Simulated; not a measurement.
# SnSe2: rattled cells, part 3 of 3

The task, for SnSe2: see what random moves of the atoms cost.

DFT PBE+D3(BJ), scalar-relativistic, plane waves, PAW. The steps go on from the part before.

**9. Point rms move = 0.100 Å**

The COD entry's cell or inner coordinates are ideal or old and differ from later refinements, so a difference from it is no clean test against experiment.

input.yaml

```yaml
crystal:
  lattice:
    - [1.9054993908, -3.3004217586, -6.137]
    - [1.9054993908, -3.3004217586, 6.137]
    - [-7.6219975631, 0.0, 0.0]
  atoms:
    - { symbol: Sn, position: [0.5030729921, 0.4921473278, 0.505593608] }
    - { symbol: Sn, position: [0.0067891166, 0.0093844494, 0.4975544655] }
    - { symbol: Sn, position: [0.5113698087, 0.4938916621, 0.002453923] }
    - { symbol: Sn, position: [-0.0070867887, -0.0018419439, -0.0036312041] }
    - { symbol: Se, position: [0.0328080023, 0.2881097647, 0.3392730374] }
    - { symbol: Se, position: [0.5318704116, 0.8009971127, 0.3140041967] }
    - { symbol: Se, position: [0.0447888608, 0.2946365671, 0.8281525231] }
    - { symbol: Se, position: [0.5499335345, 0.7894042525, 0.8543102604] }
    - { symbol: Se, position: [0.9507438623, 0.7062731415, 0.1644164677] }
    - { symbol: Se, position: [0.4735210168, 0.2162673692, 0.169349488] }
    - { symbol: Se, position: [0.9583317587, 0.7114440153, 0.6636736069] }
    - { symbol: Se, position: [0.4438574242, 0.1992862816, 0.6648496274] }
basis:
  ecutwfc: 420
kpoints:
  mp_grid: { grid: [6, 6, 6] }
hamiltonian:
  xc: pbe
  dispersion: d3bj
scf:
  occupations: { method: gaussian, width: 0.05 }
output:
  forces: true
  stress: true
  eigenvalues: true
  write_density: true
  write_potential: true
  elf: true
  volumetric_format: npy
```

Command:

```
> dft run input.yaml --threads 2 --pin off --max-ram 5120MiB --backend cpu --events-out ev --progress --plain --runs-dir out
```

Log:

```text
Warning: RAYON_NUM_THREADS=2 ignored (pool sized by the plan → 2); use --threads N
Engine: dft, aarch64-unknown-linux-gnu
Pseudopotentials: kind: paw
Pseudopotential: Sn, paw, valence charge 14, recommended cutoff 420 eV (normal), Sn.paw
Pseudopotential: Se, paw, valence charge 16, recommended cutoff 420 eV (normal), Se.paw
Functional definition: PBE
  parameter kappa = 0.804
  parameter beta = 0.06672455060314922
  exchange = pbe_x(kappa = kappa, mu = beta*pi^2/3)
  correlation = pbe_c(beta = beta)
Crystal: 12 atoms, lattice volume = 308.762 Å³
Basis set: ecut = 420 eV, 5991 PW (Γ), exchange–correlation on 100×100×108 points (8 copies of the dense FFT grid, shifted against one another)
Bands: 111, of which v1, the nominal top of the filled ones, is band 92 counted from 1 (91 counted from 0)
Symmetry: 1 space group operations
Space group: P1 (ITA 1), of the structure as read, at distance tolerance 6.8e-5 Å
k-points: 112 of 216 (time reversal used)
Non-local potential: Sn, projectors of the file, l = 0: 2, l = 1: 2, l = 2: 2, l = 3: 2
Non-local potential: Se, projectors of the file, l = 0: 2, l = 1: 2, l = 2: 3, l = 3: 1
PAW form: soft (Blöchl's): semilocal exchange-correlation on the pseudo side does not see the compensation charge
PAW one-centre angular grid: Sn, 590 points (default); XC on 64 Gauss nodes
PAW one-centre angular grid: Se, 590 points (default); XC on 64 Gauss nodes
Initial density: superposition of atomic densities (neutral atoms: chi_scale 0, normalization atom), corrected by the library's trained network
Initial wavefunctions: pseudopotential atomic-orbital guess
Functional: x = pbe(κ = 0.804, μ = 0.2195149727645171), c = pbe(β = 0.06672455060314922)
SCF iter   1: F=—  HF=-67856.955005 eV  |F-HF|=—  |Δ(HF+E_count)|=         —  Δρ=1.73e-3  dr2=1.51e-2  ethr=1.77e-3  ⟨swp⟩=6.0  Hψ=46054  notcnv=0  defer=230
preconditioner: auto → Resta (q_TF=auto, 2.503 Å⁻¹)  ε∞=2.8  [insulator: Δε(μ)=0.462 eV  Ē_g=16.088 eV  σ=0.050 eV  W_gap=1.00  n_scr=70 (ndim 8)  ℏωp=21.6 eV  f_vac=0.078  D(μ)=0.00/eV (n_scr^D=0)  ε∞_Penn≈2.8]
SCF iter   2: F=—  HF=-67856.948733 eV  |F-HF|=—  |Δ(HF+E_count)|=   6.27e-3  Δρ=8.07e-4  dr2=1.56e-3  ethr=8.22e-6  ⟨swp⟩=2.4  Hψ=22841  notcnv=0  defer=878
SCF iter   3: F=—  HF=-67856.949013 eV  |F-HF|=—  |Δ(HF+E_count)|=   2.80e-4  Δρ=3.55e-4  dr2=2.73e-4  ethr=8.47e-7  ⟨swp⟩=2.0  Hψ=20679  notcnv=0  defer=878
SCF iter   4: F=—  HF=-67856.949130 eV  |F-HF|=—  |Δ(HF+E_count)|=   1.17e-4  Δρ=1.27e-4  dr2=3.68e-5  ethr=1.48e-7  ⟨swp⟩=2.0  Hψ=17139  notcnv=0  defer=878
SCF iter   5: F=—  HF=-67856.949103 eV  |F-HF|=—  |Δ(HF+E_count)|=   2.76e-5  Δρ=3.77e-5  dr2=8.37e-6  ethr=2.00e-8  ⟨swp⟩=2.0  Hψ=20275  notcnv=0  defer=878
SCF iter   6: F=—  HF=-67856.949103 eV  |F-HF|=—  |Δ(HF+E_count)|=   1.78e-7  Δρ=1.46e-5  dr2=7.46e-7  ethr=4.55e-9  ⟨swp⟩=2.0  Hψ=20275  notcnv=0  defer=878
SCF iter   7: F=-67856.949104 eV  HF=-67856.949104 eV  |F-HF|=5.13e-8  |Δ(HF+E_count)|=   7.97e-7  Δρ=4.55e-6  dr2=8.95e-8  ethr=5.43e-11  ⟨swp⟩=13.1  Hψ=98366  notcnv=0
SCF 1 converged in 7 iterations: F = -67856.949104 eV  dr2 = 8.95e-8
SCF converged after 7 iterations
Free energy (F): -67856.949104 eV
Harris-Foulkes:  -67856.949104 eV  (|F-HF|=5.13e-8)
Internal energy: -67856.949104 eV  (E = F + TS)
E sigma→0 (E₀):  -67856.949104 eV
Fermi energy:    8.401127 eV
--- Per-component energies (eV) ---
  E_band       = -3432.583326
  E_kinetic    = 1706.831974
  E_local      = -24386.588604  (includes V_loc(G=0)·N_el)
  E_nonlocal   = -4889.935034
  E_hartree    = 12502.558660
  E_xc         = -2362.187681
  E_vxc        = -1169.170854  (∫ρ·V_xc dr)
  E_paw        = -31854.841911  (= ΣΔE_a)
  E_vpaw       = 301.175605  (= ΣTr[D̂ρ^β])
  E_aug_tail   = -0.004741  (compensation charges beyond the density's cutoff)
  E_ewald      = -18568.450678
  E_disp       = -4.331089  (pairwise vdW)
  E_smearing   = -0.000000  (= −TS)
  E_closure    = 0.000000  (closes the sum)
  Σ components = -67856.949104   (vs F -67856.949104, Δ=0.00e0)
--- Forces (eV/Å), atoms counted from 1 ---
  atom   1  Sn     0.73365169    -0.34199025     1.10828223
  atom   2  Sn    -0.52978370     1.39181937     0.65628157
  atom   3  Sn    -0.63426241     0.33470470     1.08048916
  atom   4  Sn     0.13322017    -0.72522488    -0.13594973
  atom   5  Se     0.71646891    -0.68787724     0.52588013
  atom   6  Se    -0.78212352     0.09657057    -0.38367431
  atom   7  Se    -0.38383700     0.03859237     0.58285235
  atom   8  Se     0.94443284     0.41260482     1.15889143
  atom   9  Se     0.11932204    -0.72527076    -1.56020813
  atom  10  Se    -0.46379512     0.62230404    -0.55448590
  atom  11  Se    -0.11746248    -0.01231134    -0.71476830
  atom  12  Se     0.26416706    -0.40391751    -1.76364828
  max |Σ_I F_I| component: 5.78e-5 eV/Å
--- Stress (GPa, compression-positive) ---
        2.909237      -0.244429       0.493826
       -0.244429       3.314844       0.238037
        0.493826       0.238037       4.179295
  P = ⅓ Tr σ = 3.4678 GPa (34.678 kbar)
--- Band table (eV; the first three rows and the last of 112) ---
  k-point 0: bands = ["-38.9400", "-38.9386", "-38.8953", "-38.8895", "-38.8738", "-38.7895", "-38.7871", "-38.7698", "-38.7681", "-38.7652", "-38.7455", "-38.7454", "-38.7432", "-38.7410", "-38.7387", "-38.7363", "-38.7337", "-38.7248", "-38.7181", "-38.7139", "-38.7116", "-38.7090", "-38.7075", "-38.7051", "-38.6996", "-38.6898", "-38.6804", "-38.6796", "-38.6619", "-38.6539", "-38.5904", "-38.5892", "-38.5601", "-38.5442", "-38.5367", "-38.2803", "-38.2794", "-38.2695", "-38.2607", "-38.2583", "-13.2416", "-13.2327", "-13.2176", "-13.1782", "-13.1686", "-13.1557", "-13.1536", "-13.1490", "-13.1445", "-13.1374", "-13.1366", "-13.1333", "-13.1166", "-13.1133", "-13.0924", "-13.0795", "-13.0748", "-13.0670", "-13.0614", "-13.0544", "-5.9531", "-4.3333", "-4.2267", "-4.1887", "-4.1390", "-3.8405", "-3.6895", "-3.3351", "0.6814", "0.7793", "0.9414", "2.0092", "3.1793", "3.2430", "3.6562", "5.1829", "5.4225", "5.5760", "5.6406", "6.0401", "6.0998", "6.8125", "7.1503", "7.2633", "7.2947", "7.3325", "7.4634", "7.5471", "7.7507", "7.9182", "8.0319", "8.1032", "8.7417", "8.8994", "9.2477", "9.4479", "11.0962", "11.8417", "12.2626", "12.3633", "12.6749", "12.7666", "12.9456", "13.0700", "13.5795", "13.6305", "13.9490", "13.9995", "14.4178", "14.5171", "15.3127"]
  k-point 1: bands = ["-38.9400", "-38.9386", "-38.8953", "-38.8895", "-38.8738", "-38.7895", "-38.7871", "-38.7698", "-38.7681", "-38.7652", "-38.7455", "-38.7454", "-38.7432", "-38.7410", "-38.7387", "-38.7363", "-38.7337", "-38.7248", "-38.7181", "-38.7139", "-38.7116", "-38.7090", "-38.7075", "-38.7051", "-38.6996", "-38.6898", "-38.6804", "-38.6796", "-38.6619", "-38.6539", "-38.5904", "-38.5892", "-38.5601", "-38.5442", "-38.5367", "-38.2803", "-38.2794", "-38.2695", "-38.2607", "-38.2583", "-13.2376", "-13.2286", "-13.2143", "-13.1805", "-13.1670", "-13.1546", "-13.1531", "-13.1484", "-13.1455", "-13.1391", "-13.1361", "-13.1336", "-13.1190", "-13.1167", "-13.0915", "-13.0803", "-13.0752", "-13.0680", "-13.0630", "-13.0567", "-5.8851", "-4.5560", "-4.2460", "-4.1716", "-4.1065", "-3.7981", "-3.6709", "-3.3302", "0.7335", "0.8415", "1.1102", "2.0276", "3.2778", "3.3497", "3.7620", "5.1020", "5.1725", "5.2678", "5.5187", "5.8498", "5.9163", "6.6058", "6.9974", "7.0600", "7.2914", "7.3889", "7.4599", "7.5145", "7.6202", "7.8150", "8.0859", "8.1427", "8.9986", "9.2374", "9.5841", "9.8261", "11.5255", "11.9106", "12.3873", "12.5154", "12.6028", "12.8970", "13.1321", "13.2745", "13.6005", "13.7042", "13.9493", "14.0469", "14.3488", "14.4212", "15.1729"]
  k-point 2: bands = ["-38.9400", "-38.9386", "-38.8953", "-38.8895", "-38.8738", "-38.7895", "-38.7871", "-38.7698", "-38.7681", "-38.7652", "-38.7455", "-38.7454", "-38.7432", "-38.7410", "-38.7387", "-38.7363", "-38.7337", "-38.7248", "-38.7181", "-38.7139", "-38.7116", "-38.7090", "-38.7075", "-38.7051", "-38.6996", "-38.6898", "-38.6804", "-38.6796", "-38.6619", "-38.6539", "-38.5904", "-38.5892", "-38.5601", "-38.5442", "-38.5367", "-38.2803", "-38.2794", "-38.2695", "-38.2607", "-38.2583", "-13.2278", "-13.2182", "-13.2070", "-13.1891", "-13.1619", "-13.1549", "-13.1509", "-13.1479", "-13.1454", "-13.1430", "-13.1356", "-13.1336", "-13.1255", "-13.1238", "-13.0888", "-13.0820", "-13.0755", "-13.0706", "-13.0669", "-13.0612", "-5.6871", "-4.9530", "-4.2902", "-4.1865", "-3.9961", "-3.7752", "-3.6513", "-3.3417", "0.8486", "0.9757", "1.5178", "2.0475", "3.5176", "3.6153", "4.0222", "4.5670", "4.6800", "5.1645", "5.3705", "5.4873", "5.5955", "5.7756", "6.5882", "6.6101", "7.3184", "7.4285", "7.5469", "7.6285", "7.6731", "7.8912", "8.1015", "8.1475", "9.4902", "9.8937", "10.0886", "10.4484", "11.7791", "12.0469", "12.6856", "12.7832", "12.9181", "13.2138", "13.4386", "13.5077", "13.6648", "13.8015", "13.9276", "14.0866", "14.7232", "14.8922", "14.9377"]
  k-point 111: bands = ["-38.9400", "-38.9386", "-38.8953", "-38.8895", "-38.8738", "-38.7895", "-38.7871", "-38.7697", "-38.7681", "-38.7652", "-38.7455", "-38.7454", "-38.7432", "-38.7410", "-38.7387", "-38.7363", "-38.7337", "-38.7248", "-38.7181", "-38.7139", "-38.7116", "-38.7090", "-38.7075", "-38.7051", "-38.6996", "-38.6898", "-38.6804", "-38.6796", "-38.6619", "-38.6539", "-38.5904", "-38.5892", "-38.5601", "-38.5442", "-38.5367", "-38.2803", "-38.2794", "-38.2695", "-38.2607", "-38.2583", "-13.2211", "-13.2091", "-13.2034", "-13.1979", "-13.1595", "-13.1549", "-13.1517", "-13.1482", "-13.1429", "-13.1411", "-13.1381", "-13.1358", "-13.1290", "-13.1271", "-13.0875", "-13.0817", "-13.0746", "-13.0735", "-13.0700", "-13.0630", "-5.3101", "-5.1219", "-4.4289", "-4.2853", "-4.0938", "-3.9967", "-3.5523", "-3.3634", "0.9021", "1.0317", "2.0685", "2.2137", "3.9851", "4.1205", "4.4424", "4.5063", "4.7068", "4.8599", "5.5182", "5.6894", "6.1215", "6.1798", "6.2167", "6.3691", "6.4101", "6.4507", "6.7008", "6.8189", "7.2969", "7.3510", "7.6787", "7.8562", "9.5899", "9.6288", "9.8971", "10.0109", "12.4606", "12.6610", "13.5821", "13.6775", "13.8136", "13.8538", "13.8966", "14.0698", "14.2194", "14.4588", "14.4759", "14.5992", "14.8110", "14.9607", "15.0576"]
```

Wall time 4.2 min (2 threads of Arm Neoverse V2, shared host); peak memory 2.4 GiB.

Density in a lattice plane of the grid's cell (edges 7.22 and 7.62 Å, at 0.532 of the third edge), which holds Sn and Se.

Ten even steps from ' ' (0.02 e/Å³) to '@' (33.49 e/Å³):
```
                    ....                    
                                  ::::      
                                --@@**      
                                ::--..      
                                            
          ....                              
                                            
                                            
                    ..::::                  
                    ::--::                  
                    ....                    
                                            
                                  --**::    
                                ..##%%..    
            ..                    ::..      
        ..----                              
        ..::..                              
                                            
                    ..::::                  
                    ::==::                  
```
Columns run along the first of these edges and rows up along the second, over one cell in 22 and 20 even steps from the bottom left corner. Atoms in the plane (fractional): Sn at (0.49, 0.00), Se at (0.80, 0.31), Se at (0.79, 0.85).

ELF in the same plane.

Values, 12 rows by 12 columns:
```
0.45 0.02 0.04 0.16 0.29 0.25 0.21 0.29 0.76 0.71 0.72 0.85
0.29 0.07 0.57 0.73 0.73 0.44 0.22 0.50 0.75 0.24 0.59 0.84
0.04 0.61 0.84 0.74 0.75 0.54 0.14 0.45 0.77 0.76 0.80 0.62
0.11 0.83 0.85 0.68 0.77 0.53 0.24 0.29 0.57 0.63 0.39 0.05
0.08 0.68 0.82 0.78 0.64 0.27 0.11 0.18 0.27 0.16 0.05 0.04
0.11 0.12 0.36 0.30 0.25 0.18 0.00 0.15 0.29 0.46 0.60 0.52
0.57 0.04 0.04 0.16 0.31 0.26 0.24 0.28 0.62 0.79 0.78 0.82
0.61 0.06 0.54 0.74 0.75 0.52 0.24 0.34 0.73 0.45 0.29 0.84
0.15 0.46 0.83 0.68 0.74 0.59 0.15 0.36 0.74 0.60 0.70 0.80
0.07 0.79 0.81 0.48 0.75 0.58 0.25 0.32 0.66 0.73 0.65 0.29
0.07 0.70 0.82 0.78 0.69 0.28 0.12 0.19 0.27 0.19 0.09 0.07
0.11 0.17 0.45 0.35 0.27 0.16 0.00 0.13 0.31 0.61 0.72 0.67
```
Columns run along the first of these edges and rows up along the second, over one cell in 12 and 12 even steps from the bottom left corner. Atoms in the plane (fractional): Sn at (0.49, 0.00), Se at (0.80, 0.31), Se at (0.79, 0.85).

Both are smooth fields of the valence electrons: close to the nuclei they are not physical.

Outside the cores ELF peaks at 0.88 beside Se, off the lines to its neighbours, 1.0 Å from Se; 0.81 in the shell around Se, 0.9 Å from Se; 0.81 on the Se–Sn line, 0.9 Å from Se.

**10. At rms move = 0.400 Å**

input.yaml

```yaml
crystal:
  lattice:
    - [1.617769717, -3.4114578338, -6.4493392442]
    - [1.977511304, -3.0938847351, 6.3902488434]
    - [-7.5346727664, -0.1986724194, -0.2233949405]
  atoms:
    - { symbol: Sn, position: [0.5101211849, 0.5727375689, 0.5296091922] }
    - { symbol: Sn, position: [0.0006174046, 0.0338997149, 0.501735112] }
    - { symbol: Sn, position: [0.511956183, 0.5227801233, 0.0226244086] }
    - { symbol: Sn, position: [0.0185920537, -0.055414052, -0.0296980684] }
    - { symbol: Se, position: [-0.00771274, 0.2703409544, 0.3606063975] }
    - { symbol: Se, position: [0.5131422892, 0.7375892577, 0.3482454965] }
    - { symbol: Se, position: [0.0077242381, 0.2335790765, 0.7849289911] }
    - { symbol: Se, position: [0.4855525926, 0.7556505851, 0.8114731247] }
    - { symbol: Se, position: [0.9932292562, 0.7358945429, 0.15825087] }
    - { symbol: Se, position: [0.5655299305, 0.2678381332, 0.1926753931] }
    - { symbol: Se, position: [0.9516728377, 0.6810303637, 0.6180077022] }
    - { symbol: Se, position: [0.4495747694, 0.2440737314, 0.7015413806] }
basis:
  ecutwfc: 420
kpoints:
  mp_grid: { grid: [6, 6, 6] }
hamiltonian:
  xc: pbe
  dispersion: d3bj
scf:
  occupations: { method: gaussian, width: 0.05 }
output:
  forces: true
  stress: true
  eigenvalues: true
```

Command:

```
> dft run input.yaml --threads 2 --pin off --max-ram 5120MiB --backend cpu --events-out ev --progress --plain --runs-dir out
```

Log (excerpt; [...] marks lines left out):

```text
[...]
SCF converged after 8 iterations
Free energy (F): -67849.111558 eV
[...]
E sigma→0 (E₀):  -67849.110279 eV
Entropy (-TS):   -0.002558 eV (-0.213 meV/atom)
Fermi energy:    8.069530 eV
[...]
--- Forces (eV/Å), atoms counted from 1 ---
  atom   1  Sn    -6.41969681     4.89415157    -9.82991075
  atom   2  Sn     2.56450297     2.10143113    -6.37967395
  atom   3  Sn     0.32931688     0.55735601    -1.04196589
[...]
  atom   5  Se     3.26928008    -1.00344622     1.67205936
  atom   6  Se     8.95408375    -3.25282679     7.96175698
  atom   7  Se    -6.59629737    -2.04014729     4.20736484
  atom   8  Se    -3.91443626    -2.34695208     3.04597274
[...]
--- Stress (GPa, compression-positive) ---
       20.963064      -0.821477       0.908762
       -0.821477       3.507166      -7.479877
        0.908761      -7.479877      10.661709
  P = ⅓ Tr σ = 11.7106 GPa (117.106 kbar)
--- Band table (eV; the first three rows and the last of 112) ---
[...]
```

Wall time 3.1 min (2 threads of Arm Neoverse V2, shared host); peak memory 2.5 GiB.

**11. The scan collected**

Collected from the runs (energy zero: the undisturbed cell):

```tsv
rms move (Å)	ΔE (meV/atom)	largest force (eV/Å)	shortest distance (Å)	pressure (GPa)	gap on the mesh (eV)
0.000	0.0	0.73	2.68	3.0	0.71
0.100	43.4	1.83	2.56	3.5	0.43
0.147	89.2	2.67	2.47	1.3	0.32
0.400	696.5	12.72	2.07	11.7	0.00
0.458	651.4	10.47	2.12	7.0	0.00
0.485	1178.6	21.73	1.92	23.1	0.00
```

Where the gap reads zero, the mesh chosen for the insulator is on the coarse side.

**12. Outcome**

The summary covers parts 1 to 3.

| quantity | value |
| --- | --- |
| costliest cell | 1178.6 meV/atom at an rms move of 0.485 Å |
| step 4, run with mp_grid.grid [3, 3, 3], occupations.method tetrahedron, width left out (against step 3) | +3.3 meV/atom; the gap on the mesh goes from 0.71 to 0.77 eV |

What this shows: The cost runs from 43.4 to 1178.6 meV/atom. Energy over the square of the rms move lies between 3.1 and 5.0 eV/Å² per atom; a harmonic solid under isotropic random moves would keep it roughly constant, while strain and close contacts change it. The gap on the mesh, 0.71 eV at the start, reads zero at rms move = 0.400. Where forces pass 15 eV/Å atoms stand far too close, the PAW spheres overlap strongly and those numbers are rough.
